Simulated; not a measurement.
# CeO2 (fluorite): exact exchange against the cheap answer

How far do hybrid functionals move CeO2 (fluorite) from its cheap description, and at what price?

Method: DFT at several levels, plane waves, PAW.

2 further runs of the same task are left out: 1 that didn't finish, 1 set aside as unsound or not needed.

### 1 The starting structure

Symmetry: Fm-3m, No. 225, cubic system. Conventional cell: a = 5.410 Å, b = 5.410 Å, c = 5.410 Å, α = 90.00°, β = 90.00°, γ = 90.00°. Ce (site symmetry m-3m) is surrounded by 8 O at 2.34 Å. O (site symmetry -43m) has 4 Ce at 2.34 Å as nearest neighbours.

As a file:

```cif
data_structure
_symmetry_space_group_name_H-M 'Fm-3m'
_symmetry_Int_Tables_number 225
_cell_length_a 5.4097
_cell_length_b 5.4097
_cell_length_c 5.4097
_cell_angle_alpha 90.000
_cell_angle_beta 90.000
_cell_angle_gamma 90.000
_cell_volume 158.32
loop_
_atom_site_label
_atom_site_type_symbol
_atom_site_symmetry_multiplicity
_atom_site_Wyckoff_symbol
_atom_site_fract_x
_atom_site_fract_y
_atom_site_fract_z
_atom_site_occupancy
Ce1 Ce 4 a 0.00000 0.00000 0.00000 1
O1 O 8 c 0.25000 0.75000 0.75000 1
```

At PBE, an earlier run found 5.60 GPa for this cell of 13.193 Å³/atom (8×8×8 mesh), mesh gap 1.99 eV. The cell is compressed at this level.

All runs below keep this geometry.

Levels to run, all on a 4×4×4 mesh: PBE; PBE0 form (fraction 1/ε∞); HSE06 form (fraction 0.15, screening 0.3 Å⁻¹); PBE0 form (fraction 0.1); r²SCAN0 form (fraction 1/ε∞). Hardware: 4 threads of Intel Xeon Platinum 8488C (Sapphire Rapids), shared host.

### 2 PBE

The input, input.yaml:

```yaml
crystal:
  lattice:
    - [0.0, 2.7048609279, 2.7048609279]
    - [2.7048609279, 0.0, 2.7048609279]
    - [2.7048609279, 2.7048609279, 0.0]
  atoms:
    - { symbol: Ce, position: [0.0, 0.0, 0.0] }
    - { symbol: O, position: [0.25, 0.25, 0.25] }
    - { symbol: O, position: [0.75, 0.75, 0.75] }
basis:
  ecutwfc: 420
  ecutrho_ratio: 4
kpoints:
  mp_grid: { grid: [4, 4, 4] }
hamiltonian:
  xc: pbe
scf:
  occupations: { method: gaussian, width: 0.05 }
output:
  forces: true
  stress: true
  eigenvalues: true
  populations: true
  hubbard: { sites: [{ species: Ce, l: f }] }
  write_density: true
  write_potential: true
  elf: true
  volumetric_format: npy
```

Launch:

```console
$ dft run input.yaml --threads 4 --pin off --max-ram 6144MiB --backend cpu --events-out ev --progress --plain --runs-dir out
```

The runs that follow: PBE0 form (fraction 1/ε∞); HSE06 form (fraction 0.15, screening 0.3 Å⁻¹); PBE0 form (fraction 0.1); r²SCAN0 form (fraction 1/ε∞).

**Question.** What will these runs give? Wanted: for each run, exact exchange; change of gap; pressure.

As calculated:

| level | exact exchange | gap on the mesh (eV) | change of gap (eV) | pressure (GPa) | wall time | CPU time |
| --- | --- | --- | --- | --- | --- | --- |
| PBE | 0.00 | 1.99 | 0 | 5.6 | 0.58 s | 1.2 s |
| PBE0 form (fraction 1/ε∞) | 0.13 | 3.15 | +1.17 | 1.7 | 12 s | 33 s |
| HSE06 form (fraction 0.15, screening 0.3 Å⁻¹) | 0.15 | 2.74 | +0.76 | 1.2 | 6.4 s | 19 s |
| PBE0 form (fraction 0.1) | 0.10 | 2.88 | +0.89 | 2.6 | 5.6 s | 17 s |
| r²SCAN0 form (fraction 1/ε∞) | 0.15 | 3.58 | +1.59 | -0.3 | 19 s | 59 s |

Changes count from PBE. Times are on 4 threads of Intel Xeon Platinum 8488C (Sapphire Rapids), shared host; the hybrid runs also made densities of states.

Against 1.99 eV at PBE, the runs with exact exchange give 2.74 (HSE06 form (fraction 0.15, screening 0.3 Å⁻¹)) to 3.58 eV (r²SCAN0 form (fraction 1/ε∞)). The pressure spans -0.3 to 5.6 GPa, negative where a level wants a smaller cell on this coarse mesh, whose own error is in all of them. The median run with exact exchange took 21 times the CPU time of the cheap one. The cutoffs differ: 500 eV for r²SCAN0 form (fraction 1/ε∞), 420 eV otherwise. Against the measured gap of CeO2, 3.25 eV (optical; powder; “Strengths of covalent bonds in LnO2 determined from O K-edge XANES spectra using a Hubbard model”, 2023, pmc:10646950), the calculated 3.58 eV is off by +10.1 %. 3 values of this kind are on record (3.23 to 3.27 eV); this one was drawn at random among those near their median, those with a stated uncertainty first. That is the widest gap here, from r²SCAN0 form (fraction 1/ε∞), over a coarse mesh. Gaps are over this coarse mesh alone, and total energies of different levels can't be compared. The program warned that the SCF threshold is loose for the stress of this hybrid run. Spin–orbit coupling is left out, though the cell holds Ce; it splits the 4f levels.

**Sources of the measured values.**

“Strengths of covalent bonds in LnO2 determined from O K-edge XANES spectra using a Hubbard model”, 2023, pmc:10646950 reports, for a powder of CeO2: band gap 3.25 ± 0.05 eV (optical).
